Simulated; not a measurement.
# Na3IrN6O12: field gradients as cell or settings change, part 2 of 4

More tests of how the quadrupolar parameters of Na3IrN6O12 respond to changes of cell, atoms or settings. The cell is a structure deposited in the COD. Its positions were relaxed in an earlier run. Planned: z stretched by -2 %, ions relaxed; a check of kind with precision with method with width; atom 9 (N) moved by 0.05 Å; atom 1 (Na) moved by 0.15 Å.

DFT, PBE, plane-wave PAW, default files, scalar-relativistic, as far as a step names no other. Earlier steps stand in the parts before.

**3. Settings changed: scf.eigensolver.kind = davidson, basis.precision = f64, scf.occupations.method = gaussian, scf.occupations.width = 0.025**

input.yaml reads:

```yaml
crystal:
  lattice:
    - [3.9835060103, 2.2998782673, 4.9373822843]
    - [-3.9835060103, 2.2998782673, 4.9373822843]
    - [0.0, -4.5997565347, 4.9373822843]
  atoms:
    - { symbol: Na, position: [0.5, 0.5, 0.5] }
    - { symbol: Na, position: [0.2662957254, 0.2662957254, 0.2662957254] }
    - { symbol: Na, position: [0.7337042746, 0.7337042746, 0.7337042746] }
    - { symbol: Ir, position: [0.0, 0.0, 0.0] }
    - { symbol: "N", position: [0.2026655583, 0.2026655583, 0.8253751562] }
    - { symbol: "N", position: [0.8253751562, 0.2026655583, 0.2026655583] }
    - { symbol: "N", position: [0.2026655583, 0.8253751562, 0.2026655583] }
    - { symbol: "N", position: [0.7973344417, 0.7973344417, 0.1746248438] }
    - { symbol: "N", position: [0.7973344417, 0.1746248438, 0.7973344417] }
    - { symbol: "N", position: [0.1746248438, 0.7973344417, 0.7973344417] }
    - { symbol: O, position: [0.2850110518, 0.2850110518, 0.9113751673] }
    - { symbol: O, position: [0.9113751673, 0.2850110518, 0.2850110518] }
    - { symbol: O, position: [0.2850110518, 0.9113751673, 0.2850110518] }
    - { symbol: O, position: [0.7149889482, 0.7149889482, 0.0886248327] }
    - { symbol: O, position: [0.7149889482, 0.0886248327, 0.7149889482] }
    - { symbol: O, position: [0.0886248327, 0.7149889482, 0.7149889482] }
    - { symbol: O, position: [0.242848562, 0.242848562, 0.6263224879] }
    - { symbol: O, position: [0.6263224879, 0.242848562, 0.242848562] }
    - { symbol: O, position: [0.242848562, 0.6263224879, 0.242848562] }
    - { symbol: O, position: [0.757151438, 0.757151438, 0.3736775121] }
    - { symbol: O, position: [0.757151438, 0.3736775121, 0.757151438] }
    - { symbol: O, position: [0.3736775121, 0.757151438, 0.757151438] }
kpoints:
  mp_grid: { grid: [4, 4, 4] }
scf:
  occupations: { method: gaussian, width: 0.025 }
  eigensolver: { kind: davidson }
hamiltonian:
  xc: pbe
  pseudopotentials: { kind: paw }
output:
  forces: true
  stress: true
  populations: true
  efg:
    quadrupole_moments_barn: { Na: 0.104, Ir: 0.751, "N": 0.02044, O: -0.02558 }
    contact_densities: true
basis:
  precision: f64
```

Run with:

```sh
$ dft run input.yaml --threads 4 --pin off --max-ram 8192MiB --backend cpu --events-out ev --progress --plain --runs-dir out
```

The program printed:

```text
Warning: RAYON_NUM_THREADS=4 ignored (pool sized by the plan → 4); use --threads N
Ir: output.efg is read without spin–orbit coupling, which moves field gradients at and beside such atoms by some per cent and up to a factor of two; PAW files take it under magnetization.noncollinear and magnetization.spin_orbit
Engine: dft, x86_64-unknown-linux-gnu
Pseudopotentials: kind: paw
Pseudopotential: Na, paw, valence charge 9, recommended cutoff 420 eV (normal), Na.paw
Pseudopotential: Ir, paw, valence charge 17, recommended cutoff 420 eV (normal), Ir.paw
Pseudopotential: N, paw, valence charge 5, recommended cutoff 420 eV (normal), N.paw
Pseudopotential: O, paw, valence charge 6, recommended cutoff 420 eV (normal), O.paw
Functional definition: PBE
  parameter kappa = 0.804
  parameter beta = 0.06672455060314922
  exchange = pbe_x(kappa = kappa, mu = beta*pi^2/3)
  correlation = pbe_c(beta = beta)
Crystal: 22 atoms, lattice volume = 271.405 Å³
Basis set: ecut = 420 eV, 5261 PW (Γ), exchange–correlation on 96×96×96 points (8 copies of the dense FFT grid, shifted against one another)
Bands: 95, of which v1, the nominal top of the filled ones, is band 73 counted from 1 (72 counted from 0)
Symmetry: 12 space group operations
Space group: R-3m (ITA 166), of the structure as read, at distance tolerance 6.5e-5 Å
k-points: 13 of 64
Non-local potential: Na, projectors of the file, l = 0: 3, l = 1: 2, l = 2: 1
Non-local potential: Ir, projectors of the file, l = 0: 3, l = 1: 2, l = 2: 2, l = 3: 1
Non-local potential: N, projectors of the file, l = 0: 2, l = 1: 2, l = 2: 1
Non-local potential: O, projectors of the file, l = 0: 2, l = 1: 2, l = 2: 1
PAW form: soft (Blöchl's): semilocal exchange-correlation on the pseudo side does not see the compensation charge
PAW one-centre angular grid: Na, 110 points (default); XC on 64 Gauss nodes
PAW one-centre angular grid: Ir, 590 points (default); XC on 64 Gauss nodes
PAW one-centre angular grid: N, 110 points (default); XC on 64 Gauss nodes
PAW one-centre angular grid: O, 110 points (default); XC on 64 Gauss nodes
Initial density: superposition of atomic densities (neutral atoms: chi_scale 0, normalization atom), corrected by the library's trained network
Initial wavefunctions: pseudopotential atomic-orbital guess
Functional: x = pbe(κ = 0.804, μ = 0.2195149727645171), c = pbe(β = 0.06672455060314922)
SCF iter   1: F=—  HF=-25493.852497 eV  |F-HF|=—  |Δ(HF+E_count)|=         —  Δρ=6.22e-3  dr2=1.12e-1  ethr=1.77e-3  ⟨swp⟩=14.7  Hψ=5741  notcnv=0
preconditioner: auto → Resta (q_TF=auto, 2.460 Å⁻¹)  ε∞=3.1  [insulator: Δε(μ)=2.621 eV  Ē_g=17.699 eV  σ=0.025 eV  W_gap=1.00  n_scr=68 (ndim 8)  ℏωp=25.9 eV  f_vac=0.161  D(μ)=0.00/eV (n_scr^D=0)  ε∞_Penn≈3.1]
SCF iter   2: F=—  HF=-25493.848414 eV  |F-HF|=—  |Δ(HF+E_count)|=   4.08e-3  Δρ=3.85e-3  dr2=3.57e-2  ethr=7.65e-5  ⟨swp⟩=6.9  Hψ=3108  notcnv=0  defer=4
SCF iter   3: F=—  HF=-25493.845237 eV  |F-HF|=—  |Δ(HF+E_count)|=   3.18e-3  Δρ=1.78e-3  dr2=4.38e-3  ethr=2.44e-5  ⟨swp⟩=4.2  Hψ=2639  notcnv=0  defer=1
SCF iter   4: F=—  HF=-25493.846611 eV  |F-HF|=—  |Δ(HF+E_count)|=   1.37e-3  Δρ=5.95e-4  dr2=7.94e-4  ethr=3.00e-6  ⟨swp⟩=3.1  Hψ=2484  notcnv=0  defer=1
SCF iter   5: F=—  HF=-25493.846599 eV  |F-HF|=—  |Δ(HF+E_count)|=   1.14e-5  Δρ=1.81e-4  dr2=9.34e-5  ethr=5.44e-7  ⟨swp⟩=3.1  Hψ=2467  notcnv=0  defer=1
SCF iter   6: F=—  HF=-25493.846532 eV  |F-HF|=—  |Δ(HF+E_count)|=   6.70e-5  Δρ=1.94e-4  dr2=1.05e-4  ethr=6.40e-8  ⟨swp⟩=3.4  Hψ=2752  notcnv=0  defer=2
iter 7 solved again at ethr=1.78e-9 eV; its pass at ethr=6.40e-8 eV (dr2=2.60e-6 eV) is discarded
SCF iter   7: F=—  HF=-25493.846519 eV  |F-HF|=—  |Δ(HF+E_count)|=   1.30e-5  Δρ=2.95e-5  dr2=2.31e-6  ethr=1.78e-9  ⟨swp⟩=4.1  Hψ=5146  notcnv=0  defer=1
eigensolver tolerance schedule: the retry pair's looser diagonalisation over-reported the residual by 0.13 of it (diagonalisation noise at 0.13 of the residual, at the tolerance the schedule requests for it); recorded, not acted on — ethr = c·dr2/N_el stays at c = 1.0e-1
SCF iter   8: F=—  HF=-25493.846520 eV  |F-HF|=—  |Δ(HF+E_count)|=   2.85e-7  Δρ=9.16e-6  dr2=2.05e-7  ethr=1.58e-9  ⟨swp⟩=3.1  Hψ=2338  notcnv=0  defer=1
SCF iter   9: F=-25493.846520 eV  HF=-25493.846520 eV  |F-HF|=6.63e-9  |Δ(HF+E_count)|=   1.19e-7  Δρ=2.79e-6  dr2=1.77e-8  ethr=1.41e-10  ⟨swp⟩=3.2  Hψ=2850  notcnv=0  defer=1
SCF 1 converged in 9 iterations: F = -25493.846520 eV  dr2 = 1.77e-8
  Residual-converged pass: ⟨swp⟩=3.0  Hψ=2368  notcnv=0  max |occ|·‖R‖ = 6.5e-6 eV (tolerance 6.7e-6 eV)  dr2=1.87e-8  dr2_onsite=1.70e-9  max |Δocc| = 0.0e0
SCF converged after 9 iterations
Free energy (F): -25493.846520 eV
Harris-Foulkes:  -25493.846520 eV  (|F-HF|=6.63e-9)
Internal energy: -25493.846520 eV  (E = F + TS)
E sigma→0 (E₀):  -25493.846520 eV
Fermi energy:    4.503142 eV
--- Per-component energies (eV) ---
  E_band       = -1642.613237
  E_kinetic    = 3858.170127
  E_local      = -13639.318256  (includes V_loc(G=0)·N_el)
  E_nonlocal   = 1273.428888
  E_hartree    = 4884.995735
  E_xc         = -1612.380635
  E_vxc        = -2013.088095  (∫ρ·V_xc dr)
  E_paw        = -12670.909742  (= ΣΔE_a)
  E_vpaw       = -891.825358  (= ΣTr[D̂ρ^β])
  E_aug_tail   = 0.030201  (compensation charges beyond the density's cutoff)
  E_ewald      = -7587.862838
  E_smearing   = -0.000000  (= −TS)
  E_closure    = -0.000000  (closes the sum)
  Σ components = -25493.846520   (vs F -25493.846520, Δ=0.00e0)
--- Forces (eV/Å), atoms counted from 1 ---
  atom   1  Na    -0.00000000     0.00000000     0.00000000
  atom   2  Na     0.00000000    -0.00000000     0.00268421
  atom   3  Na     0.00000000     0.00000000    -0.00268421
  atom   4  Ir     0.00000000     0.00000000     0.00000000
  atom   5  N      0.00000000    -0.00158863     0.00160944
  atom   6  N      0.00137580     0.00079432     0.00160944
  atom   7  N     -0.00137580     0.00079432     0.00160944
  atom   8  N     -0.00000000     0.00158863    -0.00160944
  atom   9  N      0.00137580    -0.00079432    -0.00160944
  atom  10  N     -0.00137580    -0.00079432    -0.00160944
  atom  11  O     -0.00000000     0.00160676    -0.00192743
  atom  12  O     -0.00139149    -0.00080338    -0.00192743
  atom  13  O      0.00139149    -0.00080338    -0.00192743
  atom  14  O      0.00000000    -0.00160676     0.00192743
  atom  15  O     -0.00139149     0.00080338     0.00192743
  atom  16  O      0.00139149     0.00080338     0.00192743
  atom  17  O      0.00000000     0.00942798    -0.00294783
  atom  18  O     -0.00816487    -0.00471399    -0.00294783
  atom  19  O      0.00816487    -0.00471399    -0.00294783
  atom  20  O      0.00000000    -0.00942798     0.00294783
  atom  21  O     -0.00816487     0.00471399     0.00294783
  atom  22  O      0.00816487     0.00471399     0.00294783
  max |Σ_I F_I| component: 3.47e-18 eV/Å
--- Stress (GPa, compression-positive) ---
        1.868548       0.000000       0.000000
        0.000000       1.868548       0.000000
        0.000000       0.000000       1.846663
  P = ⅓ Tr σ = 1.8613 GPa (18.613 kbar)
--- PAW observables at the nuclei: V_zz in 10²¹ V/m², potentials from the cell's mean, atoms counted from 1 ---
  atom   1  Na V_zz =    -0.267435   η = 0.0000   by run symmetry: allowed   C_q = -0.6725 MHz
            electrostatic potential = -977.214345 V   contact ρ = 5903.944844 e/Å³
  atom   2  Na V_zz =    -0.813589   η = 0.0000   by run symmetry: allowed   C_q = -2.0459 MHz
            electrostatic potential = -977.272098 V   contact ρ = 5903.942996 e/Å³
  atom   3  Na V_zz =    -0.813589   η = 0.0000   by run symmetry: allowed   C_q = -2.0459 MHz
            electrostatic potential = -977.272098 V   contact ρ = 5903.942996 e/Å³
  atom   4  Ir V_zz =    -2.561421   η = 0.0000   by run symmetry: allowed   C_q = -46.5131 MHz
            electrostatic potential = -15771.129043 V   contact ρ = 11166033.644951 e/Å³
  atom   5  N  V_zz =    -5.902036   η = 0.0220   by run symmetry: allowed   C_q = -2.9170 MHz
            electrostatic potential = -505.146153 V   contact ρ = 1415.198086 e/Å³
  atom   6  N  V_zz =    -5.902036   η = 0.0220   by run symmetry: allowed   C_q = -2.9170 MHz
            electrostatic potential = -505.146153 V   contact ρ = 1415.198086 e/Å³
  atom   7  N  V_zz =    -5.902036   η = 0.0220   by run symmetry: allowed   C_q = -2.9170 MHz
            electrostatic potential = -505.146153 V   contact ρ = 1415.198086 e/Å³
  atom   8  N  V_zz =    -5.902036   η = 0.0220   by run symmetry: allowed   C_q = -2.9170 MHz
            electrostatic potential = -505.146153 V   contact ρ = 1415.198086 e/Å³
  atom   9  N  V_zz =    -5.902036   η = 0.0220   by run symmetry: allowed   C_q = -2.9170 MHz
            electrostatic potential = -505.146153 V   contact ρ = 1415.198086 e/Å³
  atom  10  N  V_zz =    -5.902036   η = 0.0220   by run symmetry: allowed   C_q = -2.9170 MHz
            electrostatic potential = -505.146153 V   contact ρ = 1415.198086 e/Å³
  atom  11  O  V_zz =   -19.987350   η = 0.6432   by run symmetry: allowed   C_q = +12.3626 MHz
            electrostatic potential = -617.777728 V   contact ρ = 2159.875549 e/Å³
  atom  12  O  V_zz =   -19.987350   η = 0.6432   by run symmetry: allowed   C_q = +12.3626 MHz
            electrostatic potential = -617.777728 V   contact ρ = 2159.875549 e/Å³
  atom  13  O  V_zz =   -19.987350   η = 0.6432   by run symmetry: allowed   C_q = +12.3626 MHz
            electrostatic potential = -617.777728 V   contact ρ = 2159.875549 e/Å³
  atom  14  O  V_zz =   -19.987350   η = 0.6432   by run symmetry: allowed   C_q = +12.3626 MHz
            electrostatic potential = -617.777728 V   contact ρ = 2159.875549 e/Å³
  atom  15  O  V_zz =   -19.987350   η = 0.6432   by run symmetry: allowed   C_q = +12.3626 MHz
            electrostatic potential = -617.777728 V   contact ρ = 2159.875549 e/Å³
  atom  16  O  V_zz =   -19.987350   η = 0.6432   by run symmetry: allowed   C_q = +12.3626 MHz
            electrostatic potential = -617.777728 V   contact ρ = 2159.875549 e/Å³
  atom  17  O  V_zz =   -19.778565   η = 0.7383   by run symmetry: allowed   C_q = +12.2335 MHz
            electrostatic potential = -617.816265 V   contact ρ = 2159.426579 e/Å³
  atom  18  O  V_zz =   -19.778565   η = 0.7383   by run symmetry: allowed   C_q = +12.2335 MHz
            electrostatic potential = -617.816265 V   contact ρ = 2159.426579 e/Å³
  atom  19  O  V_zz =   -19.778565   η = 0.7383   by run symmetry: allowed   C_q = +12.2335 MHz
            electrostatic potential = -617.816265 V   contact ρ = 2159.426579 e/Å³
  atom  20  O  V_zz =   -19.778565   η = 0.7383   by run symmetry: allowed   C_q = +12.2335 MHz
            electrostatic potential = -617.816265 V   contact ρ = 2159.426579 e/Å³
  atom  21  O  V_zz =   -19.778565   η = 0.7383   by run symmetry: allowed   C_q = +12.2335 MHz
            electrostatic potential = -617.816265 V   contact ρ = 2159.426579 e/Å³
  atom  22  O  V_zz =   -19.778565   η = 0.7383   by run symmetry: allowed   C_q = +12.2335 MHz
            electrostatic potential = -617.816265 V   contact ρ = 2159.426579 e/Å³
--- Band table (eV; the first three rows and the last of 13) ---
  k-point 0: bands = ["-88.3391", "-45.9710", "-45.9709", "-45.9391", "-45.3044", "-45.3044", "-45.1527", "-21.4170", "-21.2465", "-21.2465", "-21.1651", "-21.1651", "-21.1570", "-17.9655", "-17.9580", "-17.9434", "-17.9434", "-17.9428", "-17.9428", "-17.8537", "-17.8537", "-17.8435", "-16.8566", "-16.7488", "-16.7488", "-16.7093", "-16.6921", "-16.6921", "-8.0896", "-7.2522", "-7.2522", "-6.9975", "-6.9009", "-6.9009", "-5.0470", "-4.1897", "-4.1897", "-3.9982", "-3.9982", "-3.8979", "-3.8979", "-3.8448", "-3.7986", "-3.6560", "-3.6140", "-3.4933", "-3.4933", "-3.4915", "-3.4915", "-2.8679", "-2.8679", "-2.6559", "0.8098", "0.9426", "0.9426", "1.3137", "1.3603", "1.3603", "1.4572", "1.4572", "1.4881", "1.7103", "1.7103", "1.8229", "2.0475", "2.3155", "2.3155", "2.6199", "2.6199", "2.7699", "2.7699", "2.8176", "2.8675", "6.0008", "6.0008", "6.2125", "6.5360", "6.5360", "6.6111", "7.7156", "7.7156", "9.7580", "11.6201", "11.9234", "12.4959", "12.8961", "12.9739", "12.9739", "14.1170", "14.1170", "14.1302", "14.1302", "14.3420", "14.3954", "14.3954"]
  k-point 1: bands = ["-88.3391", "-45.9710", "-45.9709", "-45.9391", "-45.3044", "-45.3044", "-45.1527", "-21.4027", "-21.2597", "-21.2351", "-21.1771", "-21.1700", "-21.1591", "-17.9609", "-17.9498", "-17.9438", "-17.9425", "-17.9267", "-17.9246", "-17.8539", "-17.8537", "-17.8451", "-16.8604", "-16.7721", "-16.7440", "-16.7228", "-16.7010", "-16.6959", "-8.0096", "-7.3081", "-7.3025", "-7.0321", "-6.8887", "-6.8403", "-4.9741", "-4.2290", "-4.2004", "-4.0903", "-3.9930", "-3.9017", "-3.8916", "-3.8244", "-3.7544", "-3.7181", "-3.6092", "-3.5371", "-3.4869", "-3.4681", "-3.3738", "-2.9359", "-2.8494", "-2.7115", "0.8667", "1.0114", "1.0180", "1.2312", "1.2982", "1.3571", "1.4238", "1.4636", "1.6066", "1.6393", "1.7318", "1.8679", "1.9525", "2.3003", "2.3598", "2.5646", "2.5932", "2.6121", "2.8280", "2.9104", "2.9887", "5.9023", "6.0135", "6.1411", "6.5319", "6.5763", "6.6549", "7.6577", "7.6692", "10.0670", "11.5893", "12.0306", "12.4199", "12.5655", "12.8495", "13.0982", "13.5757", "13.7753", "13.9142", "14.2420", "14.4539", "14.5672", "14.8374"]
  k-point 2: bands = ["-88.3391", "-45.9710", "-45.9709", "-45.9391", "-45.3044", "-45.3044", "-45.1527", "-21.3846", "-21.2769", "-21.2119", "-21.2008", "-21.1743", "-21.1613", "-17.9607", "-17.9468", "-17.9440", "-17.9423", "-17.9027", "-17.9004", "-17.8550", "-17.8536", "-17.8476", "-16.8670", "-16.7983", "-16.7382", "-16.7324", "-16.7097", "-16.7006", "-7.9086", "-7.3445", "-7.3420", "-7.1632", "-6.8163", "-6.7904", "-4.9014", "-4.2523", "-4.2091", "-4.1626", "-3.9817", "-3.9090", "-3.9068", "-3.8206", "-3.8151", "-3.6363", "-3.5858", "-3.5646", "-3.4835", "-3.4820", "-3.2787", "-3.0048", "-2.8229", "-2.7861", "0.9026", "1.0996", "1.1612", "1.1613", "1.1737", "1.2529", "1.3879", "1.6010", "1.6080", "1.7112", "1.8127", "1.8706", "2.0394", "2.1612", "2.2738", "2.3594", "2.5717", "2.6229", "2.8750", "2.9077", "3.1802", "5.8235", "5.9784", "6.2053", "6.3971", "6.6002", "6.7386", "7.6022", "7.6253", "10.8305", "10.8369", "12.1817", "12.4280", "12.6521", "12.7296", "13.2915", "13.3593", "13.5230", "13.5406", "14.0762", "14.6049", "14.8651", "14.9593"]
  k-point 12: bands = ["-88.3391", "-45.9710", "-45.9709", "-45.9391", "-45.3044", "-45.3044", "-45.1527", "-21.3327", "-21.2517", "-21.2167", "-21.2167", "-21.2073", "-21.2073", "-17.9072", "-17.9072", "-17.9069", "-17.9069", "-17.8898", "-17.8848", "-17.8587", "-17.8541", "-17.8541", "-16.9128", "-16.8263", "-16.7706", "-16.7706", "-16.7293", "-16.7293", "-7.8489", "-7.3598", "-7.3598", "-7.0484", "-6.7928", "-6.7928", "-4.7911", "-4.3069", "-4.3069", "-4.2028", "-4.2028", "-4.0911", "-4.0071", "-3.8089", "-3.8089", "-3.5294", "-3.3947", "-3.3947", "-3.2414", "-3.2260", "-3.2260", "-3.1480", "-3.0536", "-3.0536", "0.8462", "1.0479", "1.0479", "1.2454", "1.2454", "1.2518", "1.2518", "1.5804", "1.6264", "1.7194", "1.8429", "1.8429", "1.9816", "2.0777", "2.3866", "2.3866", "2.6699", "2.6699", "2.7980", "3.1983", "3.1983", "5.8080", "5.8080", "6.4733", "6.4913", "6.4913", "6.5267", "7.6879", "7.6879", "11.0557", "11.2487", "12.1058", "12.1613", "12.6039", "12.6039", "12.8177", "12.8177", "12.9654", "13.8934", "13.8934", "14.7586", "14.8449", "14.8449"]
--- Löwdin populations: 22 sites ---
  site symbol       q [e]
     0     Na      8.3205
     1     Na      8.2598
     2     Na      8.2598
     3     Ir     16.0591
     4      N      4.6141
     5      N      4.6141
     6      N      4.6141
     7      N      4.6141
     8      N      4.6141
     9      N      4.6141
    10      O      6.3394
    11      O      6.3394
    12      O      6.3394
    13      O      6.3394
    14      O      6.3394
    15      O      6.3394
    16      O      6.3788
    17      O      6.3788
    18      O      6.3788
    19      O      6.3788
    20      O      6.3788
    21      O      6.3788
  spilling = 0.007583 (of n_electrons = 146.000000)
```

Wall time 6.6 s (4 threads of Intel Xeon 6975P-C (Granite Rapids), shared host); peak memory 1.1 GiB.

The run ends with gap on the mesh 2.61 eV, largest force 0.010 eV/Å, pressure 1.9 GPa.

Against step 1 (V_zz in 10²¹ V/m²):

```csv
site,atoms,"V_zz, PBE relaxed","V_zz, new settings","η, PBE relaxed","η, new settings"
Na1,1,-0.27,-0.27,0.00,0.00
Na2,"2, 3",-0.81,-0.81,0.00,0.00
Ir,4,-2.56,-2.56,0.00,0.00
N,"5, 6, 7, …",-5.90,-5.90,0.02,0.02
O11,"11, 12, 13, …",-19.99,-19.99,0.64,0.64
O17,"17, 18, 19, …",-19.78,-19.78,0.74,0.74
```

The sizes of the gradients above 0.15 moved by less than 0.1 % at any site. The free energy stayed within 0.1 meV/atom.

(Continued in part 3 of 4.)
